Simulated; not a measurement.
# C₂H₉FSi₂: single points with varied inputs

How do the results and run time of C₂H₉FSi₂ respond when the settings are drawn wide?

Computed with an electronic-structure code, Gaussian basis. Level: the settings change from run to run.

## (1) The geometry

The structure was relaxed beforehand with PBE0-D4 in a triple-zeta def2 set.

SMILES `CC[SiH](F)[SiH3]`, 14 atoms, charge 0, spin multiplicity 1.

Atoms are counted from 1 here; the program's logs count them from 0.

Bond lengths: C1–C2 1.527 Å, C1–H6 1.093 Å, C1–H7 1.093 Å, C1–H8 1.092 Å, C2–Si3 1.866 Å, C2–H9 1.096 Å, C2–H10 1.097 Å, Si3–F4 1.612 Å, Si3–Si5 2.346 Å, Si3–H11 1.491 Å, Si5–H12 1.490 Å, Si5–H13 1.488 Å, Si5–H14 1.487 Å. Angles: C2–C1–H6 111.4°, C2–C1–H7 111.3°, C2–C1–H8 111.3°, H6–C1–H7 107.6°, H6–C1–H8 107.6°, H7–C1–H8 107.4°, C1–C2–Si3 113.7°, C1–C2–H9 110.6°, C1–C2–H10 110.7°, Si3–C2–H9 108.5°, Si3–C2–H10 107.1°, H9–C2–H10 105.9°, C2–Si3–F4 108.7°, C2–Si3–Si5 112.6°, C2–Si3–H11 109.8°, F4–Si3–Si5 108.6°, F4–Si3–H11 106.4°, Si5–Si3–H11 110.5° and more.

## (2) B3LYP/def2-TZVPP

Set apart from the defaults: D4 dispersion.

in.yaml

```yaml
crystal:
  periodic: [false, false, false]
  atoms:
    - {symbol: C, position_ang: [-1.456425, 1.652832, 0.711828]}
    - {symbol: C, position_ang: [-0.157363, 0.854729, 0.620561]}
    - {symbol: Si, position_ang: [-0.254098, -0.606048, -0.536010]}
    - {symbol: F, position_ang: [-0.644260, -0.075597, -2.007532]}
    - {symbol: Si, position_ang: [1.773717, -1.777901, -0.678272]}
    - {symbol: H, position_ang: [-1.358079, 2.496573, 1.399169]}
    - {symbol: H, position_ang: [-2.281335, 1.030774, 1.068173]}
    - {symbol: H, position_ang: [-1.745115, 2.052310, -0.262825]}
    - {symbol: H, position_ang: [0.669143, 1.497981, 0.298979]}
    - {symbol: H, position_ang: [0.129037, 0.467596, 1.606372]}
    - {symbol: H, position_ang: [-1.355022, -1.516370, -0.109774]}
    - {symbol: H, position_ang: [2.126244, -2.301744, 0.671008]}
    - {symbol: H, position_ang: [2.869572, -0.879367, -1.133474]}
    - {symbol: H, position_ang: [1.670882, -2.924867, -1.619404]}
basis:
  gaussian: {orbitals: def2-TZVPP}
hamiltonian: {xc: {name: B3LYP}, dispersion: d4}
```

Command:

```bash
$ dft run in.yaml --threads 4 --pin off --events-out ev --progress --plain --max-ram 10444MiB
```

Output:

```text
Functional definition: B3LYP
  name "B3LYP"
  cite "Stephens, Devlin, Chabalowski & Frisch, J. Phys. Chem. 98, 11623 (1994) doi:10.1021/j100096a001"
  cite "Becke, Phys. Rev. A 38, 3098 (1988) doi:10.1103/PhysRevA.38.3098"
  cite "Lee, Yang & Parr, Phys. Rev. B 37, 785 (1988) doi:10.1103/PhysRevB.37.785"
  cite "Vosko, Wilk & Nusair, Can. J. Phys. 58, 1200 (1980) doi:10.1139/p80-159"
  parameter a0 = 0.2
  parameter ax = 0.72
  parameter ac = 0.81
  exchange = (1 - a0 - ax)*slater_x + ax*b88_x + a0*exact_x
  correlation = (1 - ac)*vwn_rpa_c + ac*lyp_c
1629 factors; their error is unknown
mean field evaluation 1: about -20688.7754 eV, gradient 6.9e1 eV
mean field evaluation 2: about -20678.3001 eV, gradient 9.5e1 eV
mean field evaluation 4: about -20698.7627 eV, gradient 4.8e0 eV
mean field evaluation 8: about -20698.7995 eV, gradient 5.8e-2 eV
mean field evaluation 16: about -20698.8136 eV, gradient 3.3e-5 eV
mean field -20698.81360030 eV, -760.6673696512 hartree, gradient 3.3e-5 eV, S^2 0.000000; 0 other end points of the search recorded, 0 dependent functions left out
reference -20698.81392157 eV, -760.6673814579 hartree; 29, 29 occupied and 274, 274 virtual orbitals, 1629 factors
Total energy: -20699.28720950 eV, -760.6847744685 hartree
```

It took 3.9 s on 4 threads of Intel Xeon Platinum 8175M at 2.50GHz, shared host; peak memory 0.71 GiB.

## (3) SVWN5/cc-pVDZ

This run has charge +1, multiplicity 2, atoms shaken by 0.15 Å.

in.yaml

```yaml
crystal:
  periodic: [false, false, false]
  atoms:
    - {symbol: C, position_ang: [-1.509217, 1.326290, 0.771547]}
    - {symbol: C, position_ang: [-0.183405, 0.952344, 0.510778]}
    - {symbol: Si, position_ang: [-0.324221, -0.556091, -0.485641]}
    - {symbol: F, position_ang: [-0.612134, -0.019323, -1.815642]}
    - {symbol: Si, position_ang: [1.751983, -1.604620, -0.848520]}
    - {symbol: H, position_ang: [-1.425981, 2.091818, 1.466948]}
    - {symbol: H, position_ang: [-2.094227, 1.524339, 1.194236]}
    - {symbol: H, position_ang: [-1.746513, 1.828538, -0.053106]}
    - {symbol: H, position_ang: [0.421149, 1.696839, 0.071517]}
    - {symbol: H, position_ang: [0.073428, 0.680160, 1.564476]}
    - {symbol: H, position_ang: [-1.075301, -1.519620, 0.034064]}
    - {symbol: H, position_ang: [2.007257, -2.238620, 0.838873]}
    - {symbol: H, position_ang: [3.009586, -0.926826, -1.287684]}
    - {symbol: H, position_ang: [1.637673, -2.922556, -1.717972]}
basis:
  gaussian: {orbitals: cc-pVDZ}
total_charge: 1
magnetization: {spin_polarized: true, initial_magnetization: 1}
hamiltonian: {xc: {name: SVWN5}}
```

Launched as before.

Output:

```text
Functional definition: SVWN5
  name "SVWN5"
  cite "Dirac, Proc. Camb. Phil. Soc. 26, 376 (1930) doi:10.1017/S0305004100016108"
  cite "Slater, Phys. Rev. 81, 385 (1951) doi:10.1103/PhysRev.81.385"
  cite "Vosko, Wilk & Nusair, Can. J. Phys. 58, 1200 (1980) doi:10.1139/p80-159"
  exchange = slater_x
  correlation = vwn5_c
1494 factors; their error is unknown
mean field evaluation 1: about -20546.6381 eV, gradient 7.3e1 eV
mean field evaluation 2: about -20273.5304 eV, gradient 1.9e2 eV
mean field evaluation 4: about -20563.2386 eV, gradient 3.2e1 eV
mean field evaluation 8: about -20573.0844 eV, gradient 1.8e0 eV
mean field evaluation 16: about -20573.0839 eV, gradient 5.6e-3 eV
mean field evaluation 32: about -20572.6081 eV, gradient 3.1e0 eV
mean field -20573.08386422 eV, -756.0468870731 hartree, gradient 1.6e-5 eV, S^2 0.751025; 3 other end points of the search recorded, 0 dependent functions left out
reference -20573.08390420 eV, -756.0468885424 hartree; 29, 28 occupied and 94, 95 virtual orbitals, 1494 factors
Total energy: -20573.08390420 eV, -756.0468885424 hartree
```

Run time: 1.6 s. Hardware: 4 threads of Intel Xeon Platinum 8175M at 2.50GHz, shared host.

⟨S²⟩ 0.751.

## (4) PBE/def2-SVPD

This run has multiplicity 3, high accuracy.

in.yaml

```yaml
crystal:
  periodic: [false, false, false]
  atoms:
    - {symbol: C, position_ang: [-1.456425, 1.652832, 0.711828]}
    - {symbol: C, position_ang: [-0.157363, 0.854729, 0.620561]}
    - {symbol: Si, position_ang: [-0.254098, -0.606048, -0.536010]}
    - {symbol: F, position_ang: [-0.644260, -0.075597, -2.007532]}
    - {symbol: Si, position_ang: [1.773717, -1.777901, -0.678272]}
    - {symbol: H, position_ang: [-1.358079, 2.496573, 1.399169]}
    - {symbol: H, position_ang: [-2.281335, 1.030774, 1.068173]}
    - {symbol: H, position_ang: [-1.745115, 2.052310, -0.262825]}
    - {symbol: H, position_ang: [0.669143, 1.497981, 0.298979]}
    - {symbol: H, position_ang: [0.129037, 0.467596, 1.606372]}
    - {symbol: H, position_ang: [-1.355022, -1.516370, -0.109774]}
    - {symbol: H, position_ang: [2.126244, -2.301744, 0.671008]}
    - {symbol: H, position_ang: [2.869572, -0.879367, -1.133474]}
    - {symbol: H, position_ang: [1.670882, -2.924867, -1.619404]}
basis:
  gaussian: {orbitals: def2-SVPD}
magnetization: {spin_polarized: true, initial_magnetization: 2}
hamiltonian: {xc: {name: PBE}}
accuracy: high
```

Launched as before.

Output:

```text
Functional definition: PBE
  name "PBE"
  cite "Perdew, Burke & Ernzerhof, Phys. Rev. Lett. 77, 3865 (1996) doi:10.1103/PhysRevLett.77.3865"
  parent pbe
  parameter kappa = 0.804
  parameter beta = 0.06672455060314922
  exchange = pbe_x(kappa = kappa, mu = beta*pi^2/3)
  correlation = pbe_c(beta = beta)
3649 factors; integrals over basis functions are off by at most 3.5e-9 eV
mean field evaluation 1: about -20655.0488 eV, gradient 4.9e1 eV
mean field evaluation 2: about -20600.2822 eV, gradient 1.1e2 eV
mean field evaluation 4: about -20663.0081 eV, gradient 1.9e1 eV
mean field evaluation 8: about -20666.7252 eV, gradient 5.1e-1 eV
mean field evaluation 16: about -20666.7224 eV, gradient 1.2e-3 eV
mean field evaluation 32: about -20666.7224 eV, gradient 4.3e-8 eV
mean field evaluation 64: about -20664.1948 eV, gradient 2.7e0 eV
mean field -20666.72237372 eV, -759.4880388265 hartree, gradient 4.3e-8 eV, S^2 2.002673; 6 other end points of the search recorded, 0 dependent functions left out
reference -20666.72237983 eV, -759.4880390511 hartree; 30, 28 occupied and 153, 155 virtual orbitals, 3649 factors
Total energy: -20666.72237983 eV, -759.4880390511 hartree
```

Run time: 19 s. Hardware: 4 threads of Intel Xeon Platinum 8175M at 2.50GHz, shared host; peak memory 1.1 GiB.

⟨S²⟩ 2.003.

## (5) HSE06/aug-pcseg-2

Options: atoms shaken by 0.15 Å.

in.yaml

```yaml
crystal:
  periodic: [false, false, false]
  atoms:
    - {symbol: C, position_ang: [-1.396649, 1.768640, 0.690960]}
    - {symbol: C, position_ang: [0.044615, 0.902479, 0.637278]}
    - {symbol: Si, position_ang: [0.028416, -0.734250, -0.700954]}
    - {symbol: F, position_ang: [-0.571122, -0.581174, -1.841461]}
    - {symbol: Si, position_ang: [1.736337, -1.698150, -0.245484]}
    - {symbol: H, position_ang: [-1.486599, 2.486258, 1.421559]}
    - {symbol: H, position_ang: [-2.357834, 1.008717, 0.737798]}
    - {symbol: H, position_ang: [-1.758254, 1.877698, -0.212387]}
    - {symbol: H, position_ang: [0.844852, 1.628511, 0.689390]}
    - {symbol: H, position_ang: [0.226536, 0.359153, 1.268232]}
    - {symbol: H, position_ang: [-1.467878, -1.370119, -0.077770]}
    - {symbol: H, position_ang: [2.322182, -2.291039, 0.614956]}
    - {symbol: H, position_ang: [2.995934, -0.752133, -1.323616]}
    - {symbol: H, position_ang: [1.125904, -2.862656, -1.722304]}
basis:
  gaussian: {orbitals: aug-pcseg-2}
hamiltonian: {xc: {name: HSE06}}
```

Same command.

Output:

```text
Functional definition: HSE06
  name "HSE06"
  cite "Heyd, Scuseria & Ernzerhof, J. Chem. Phys. 118, 8207 (2003) doi:10.1063/1.1564060"
  cite "Krukau, Vydrov, Izmaylov & Scuseria, J. Chem. Phys. 125, 224106 (2006) doi:10.1063/1.2404663"
  cite "Heyd & Scuseria, J. Chem. Phys. 120, 7274 (2004) doi:10.1063/1.1668634"
  cite "Ernzerhof & Perdew, J. Chem. Phys. 109, 3313 (1998) doi:10.1063/1.476928"
  cite "Perdew, Burke & Ernzerhof, Phys. Rev. Lett. 77, 3865 (1996) doi:10.1103/PhysRevLett.77.3865"
  parent pbe
  parameter a = 0.25
  parameter omega = 0.11/bohr
  # The whole range is PBE's own exchange, as in plane waves. The composition of these papers is wPBEh.
  exchange = pbe_x - a*pbe_x_sr(omega) + a*exact_x_sr(omega)
  correlation = pbe_c
1844 factors; their error is unknown
218 factors; integrals over basis functions are off by at most 3.3e-6 eV
mean field evaluation 1: about -20660.3076 eV, gradient 7.5e1 eV
mean field evaluation 2: about -20604.4996 eV, gradient 1.4e2 eV
mean field evaluation 4: about -20672.6139 eV, gradient 1.2e1 eV
mean field evaluation 8: about -20672.9297 eV, gradient 2.6e-1 eV
mean field evaluation 16: about -20673.0018 eV, gradient 2.5e-4 eV
mean field -20673.00175510 eV, -759.7188018359 hartree, gradient 7.6e-5 eV, S^2 0.000000; 0 other end points of the search recorded, 0 dependent functions left out
reference -20673.00183837 eV, -759.7188048963 hartree; 29, 29 occupied and 416, 416 virtual orbitals, 1844 factors
Total energy: -20673.00183837 eV, -759.7188048963 hartree
```

Wall time 12 s (4 threads of Intel Xeon Platinum 8175M at 2.50GHz, shared host); peak memory 1.6 GiB.

## (6) wPBEh/def2-SVPD

Set apart from the defaults: atoms shaken by 0.03 Å.

in.yaml

```yaml
crystal:
  periodic: [false, false, false]
  atoms:
    - {symbol: C, position_ang: [-1.463833, 1.655133, 0.701358]}
    - {symbol: C, position_ang: [-0.164736, 0.910865, 0.634718]}
    - {symbol: Si, position_ang: [-0.264007, -0.602071, -0.529653]}
    - {symbol: F, position_ang: [-0.623980, -0.130210, -1.992381]}
    - {symbol: Si, position_ang: [1.769340, -1.767803, -0.710838]}
    - {symbol: H, position_ang: [-1.335778, 2.451533, 1.369693]}
    - {symbol: H, position_ang: [-2.305874, 1.034475, 1.055144]}
    - {symbol: H, position_ang: [-1.764187, 2.027927, -0.283242]}
    - {symbol: H, position_ang: [0.705804, 1.496508, 0.356496]}
    - {symbol: H, position_ang: [0.088036, 0.410769, 1.597567]}
    - {symbol: H, position_ang: [-1.288069, -1.514346, -0.129626]}
    - {symbol: H, position_ang: [2.130257, -2.258121, 0.717196]}
    - {symbol: H, position_ang: [2.873485, -0.909691, -1.131946]}
    - {symbol: H, position_ang: [1.675546, -2.881271, -1.612746]}
basis:
  gaussian: {orbitals: def2-SVPD}
hamiltonian: {xc: {name: wPBEh}}
output: {forces: true}
```

Launched as before.

Output:

```text
Functional definition: wPBEh
  name "wPBEh"
  cite "Heyd, Scuseria & Ernzerhof, J. Chem. Phys. 118, 8207 (2003) doi:10.1063/1.1564060"
  cite "Krukau, Vydrov, Izmaylov & Scuseria, J. Chem. Phys. 125, 224106 (2006) doi:10.1063/1.2404663"
  cite "Heyd & Scuseria, J. Chem. Phys. 120, 7274 (2004) doi:10.1063/1.1668634"
  cite "Ernzerhof & Perdew, J. Chem. Phys. 109, 3313 (1998) doi:10.1063/1.476928"
  cite "Perdew, Burke & Ernzerhof, Phys. Rev. Lett. 77, 3865 (1996) doi:10.1103/PhysRevLett.77.3865"
  parent pbe
  parameter a = 0.25
  parameter omega = 0.11/bohr
  exchange = wpbe_x - a*pbe_x_sr(omega) + a*exact_x_sr(omega)
  correlation = pbe_c
1589 factors; their error is unknown
234 factors; integrals over basis functions are off by at most 3.7e-7 eV
mean field evaluation 1: about -20667.8761 eV, gradient 5.7e1 eV
mean field evaluation 2: about -20660.7840 eV, gradient 7.9e1 eV
mean field evaluation 4: about -20675.1124 eV, gradient 3.2e0 eV
mean field evaluation 8: about -20675.1382 eV, gradient 4.7e-2 eV
mean field evaluation 16: about -20675.2688 eV, gradient 1.4e-5 eV
mean field -20675.26876015 eV, -759.8021127352 hartree, gradient 1.4e-5 eV, S^2 0.000000; 0 other end points of the search recorded, 0 dependent functions left out
the calculation of the forces begins
reference -20675.26881520 eV, -759.8021147579 hartree; 29, 29 occupied and 154, 154 virtual orbitals, 1589 factors
Total energy: -20675.26881520 eV, -759.8021147579 hartree
Atom 0 at    -1.463833     1.655133     0.701358 Å, force    -0.549122    -0.962649    -0.864355 eV/Å
Atom 1 at    -0.164736     0.910865     0.634718 Å, force     0.121251    -2.321194    -0.209691 eV/Å
Atom 2 at    -0.264007    -0.602071    -0.529653 Å, force     1.935740     0.397482     1.983541 eV/Å
Atom 3 at    -0.623980    -0.130210    -1.992381 Å, force    -0.764987     0.883877    -2.484459 eV/Å
Atom 4 at     1.769340    -1.767803    -0.710838 Å, force    -0.101570     0.322233     1.862427 eV/Å
Atom 5 at    -1.335778     2.451533     1.369693 Å, force    -0.170590     1.713400     1.147135 eV/Å
Atom 6 at    -2.305874     1.034475     1.055144 Å, force     0.234843    -0.020160     0.046479 eV/Å
Atom 7 at    -1.764187     2.027927    -0.283242 Å, force     0.019730     0.244650    -0.082039 eV/Å
Atom 8 at     0.705804     1.496508     0.356496 Å, force     0.234261     0.499706    -0.116915 eV/Å
Atom 9 at     0.088036     0.410769     1.597567 Å, force    -0.067652     0.390637    -0.059286 eV/Å
Atom 10 at    -1.288069    -1.514346    -0.129626 Å, force    -1.073804    -0.779654     0.489938 eV/Å
Atom 11 at     2.130257    -2.258121     0.717196 Å, force    -0.183628     0.133336    -0.789204 eV/Å
Atom 12 at     2.873485    -0.909691    -1.131946 Å, force     0.459695     0.442868    -0.245000 eV/Å
Atom 13 at     1.675546    -2.881271    -1.612746 Å, force    -0.094167    -0.944532    -0.678572 eV/Å
Dipole moment:    -0.018779     0.099079     0.303931 e Å
```

Wall time 4.5 s (4 threads of Intel Xeon Platinum 8175M at 2.50GHz, shared host); peak memory 0.57 GiB.

Largest force 2.800 eV/Å, dipole 1.54 D.

## (7) r2SCANh/aug-cc-pVTZ

This run has charge -1, multiplicity 2, restricted open-shell orbitals, atoms shaken by 0.15 Å, a point charge of -1.00 e beside it, D4 dispersion, the search for lower states set to light.

in.yaml

```yaml
crystal:
  periodic: [false, false, false]
  atoms:
    - {symbol: C, position_ang: [-1.481003, 1.549979, 0.561433]}
    - {symbol: C, position_ang: [-0.410748, 0.984368, 0.665396]}
    - {symbol: Si, position_ang: [-0.264941, -0.439808, -0.574778]}
    - {symbol: F, position_ang: [-0.850972, 0.004408, -2.065140]}
    - {symbol: Si, position_ang: [1.624934, -1.748929, -1.003336]}
    - {symbol: H, position_ang: [-1.348420, 2.476554, 1.647069]}
    - {symbol: H, position_ang: [-1.863797, 0.644168, 1.124611]}
    - {symbol: H, position_ang: [-2.056210, 1.742813, -0.154098]}
    - {symbol: H, position_ang: [0.438803, 1.598855, 0.402903]}
    - {symbol: H, position_ang: [0.069954, 0.634142, 1.577071]}
    - {symbol: H, position_ang: [-1.389896, -1.682632, -0.214294]}
    - {symbol: H, position_ang: [2.163287, -2.266389, 0.724536]}
    - {symbol: H, position_ang: [2.909237, -1.114617, -1.053364]}
    - {symbol: H, position_ang: [1.903481, -3.153182, -1.436972]}
basis:
  gaussian: {orbitals: aug-cc-pVTZ, point_charges: [{charge: -1.00, position_ang: [6.684, 0.255, -0.750]}]}
total_charge: -1
magnetization: {spin_polarized: false, initial_magnetization: 1}
hamiltonian: {xc: {name: r2SCANh}, dispersion: d4}
scf: {lower_state_search: light}
output: {forces: true}
```

Same command.

Output:

```text
Functional definition: r2SCANh
  name "r2SCANh"
  cite "Bursch, Neugebauer, Ehlert & Grimme, J. Chem. Phys. 156, 134105 (2022) doi:10.1063/5.0086040"
  cite "Furness, Kaplan, Ning, Perdew & Sun, J. Phys. Chem. Lett. 11, 8208 (2020) doi:10.1021/acs.jpclett.0c02405"
  cite "Furness, Kaplan, Ning, Perdew & Sun, J. Phys. Chem. Lett. 11, 9248 (2020) doi:10.1021/acs.jpclett.0c03077"
  parent r2scan
  parameter a = 0.1
  parameter k0 = 0.174
  parameter k1 = 0.065
  parameter a1 = 4.9479
  exchange = (1 - a)*r2scan_x(k0 = k0, k1 = k1, a1 = a1) + a*exact_x
  correlation = r2scan_c
1844 factors; their error is unknown
mean field evaluation 1: about -20670.1388 eV, gradient 7.3e1 eV
mean field evaluation 2: about -20587.4900 eV, gradient 1.6e2 eV
mean field evaluation 4: about -20681.1535 eV, gradient 2.1e1 eV
mean field evaluation 8: about -20684.1091 eV, gradient 3.6e-1 eV
mean field evaluation 16: about -20684.1138 eV, gradient 4.5e-3 eV
mean field evaluation 32: about -20684.1138 eV, gradient 1.4e-5 eV
mean field evaluation 64: about -20683.7039 eV, gradient 1.1e0 eV
mean field -20684.11375167 eV, -760.1271601779 hartree, gradient 1.4e-5 eV, S^2 0.750000; 12 other end points of the search recorded, 0 dependent functions left out
the calculation of the forces begins
reference -20684.11380883 eV, -760.1271622784 hartree; 30, 29 occupied and 415, 416 virtual orbitals, 1844 factors
Total energy: -20684.22098546 eV, -760.1311009471 hartree
Atom 0 at    -1.481003     1.549979     0.561433 Å, force   -10.475805     4.518864    11.265632 eV/Å
Atom 1 at    -0.410748     0.984368     0.665396 Å, force    18.317996    -6.667174    -2.389506 eV/Å
Atom 2 at    -0.264941    -0.439808    -0.574778 Å, force    -1.302846    -2.962490    -0.765670 eV/Å
Atom 3 at    -0.850972     0.004408    -2.065140 Å, force     0.235131     0.336685     0.844296 eV/Å
Atom 4 at     1.624934    -1.748929    -1.003336 Å, force     1.068100    -1.076398     3.017881 eV/Å
Atom 5 at    -1.348420     2.476554     1.647069 Å, force    -1.508312    -1.153901    -2.639964 eV/Å
Atom 6 at    -1.863797     0.644168     1.124611 Å, force    -3.157057     1.577466    -0.009699 eV/Å
Atom 7 at    -2.056210     1.742813    -0.154098 Å, force    -4.064767     2.189313    -6.018048 eV/Å
Atom 8 at     0.438803     1.598855     0.402903 Å, force     1.360999     0.544828    -0.946174 eV/Å
Atom 9 at     0.069954     0.634142     1.577071 Å, force    -0.966161    -0.467694     0.705366 eV/Å
Atom 10 at    -1.389896    -1.682632    -0.214294 Å, force     1.203117     1.714926    -0.157236 eV/Å
Atom 11 at     2.163287    -2.266389     0.724536 Å, force    -1.192877     0.674875    -1.808360 eV/Å
Atom 12 at     2.909237    -1.114617    -1.053364 Å, force     0.836864     0.826941    -0.609300 eV/Å
Atom 13 at     1.903481    -3.153182    -1.436972 Å, force    -0.523449    -0.089601    -0.460450 eV/Å
Dipole moment:     1.380450    -1.223203    -1.316892 e Å
```

Run time: 2 min. Hardware: 4 threads of Intel Xeon Platinum 8175M at 2.50GHz, shared host; peak memory 3.5 GiB.

Largest force 19.639 eV/Å.

[end of part 1 of 2]
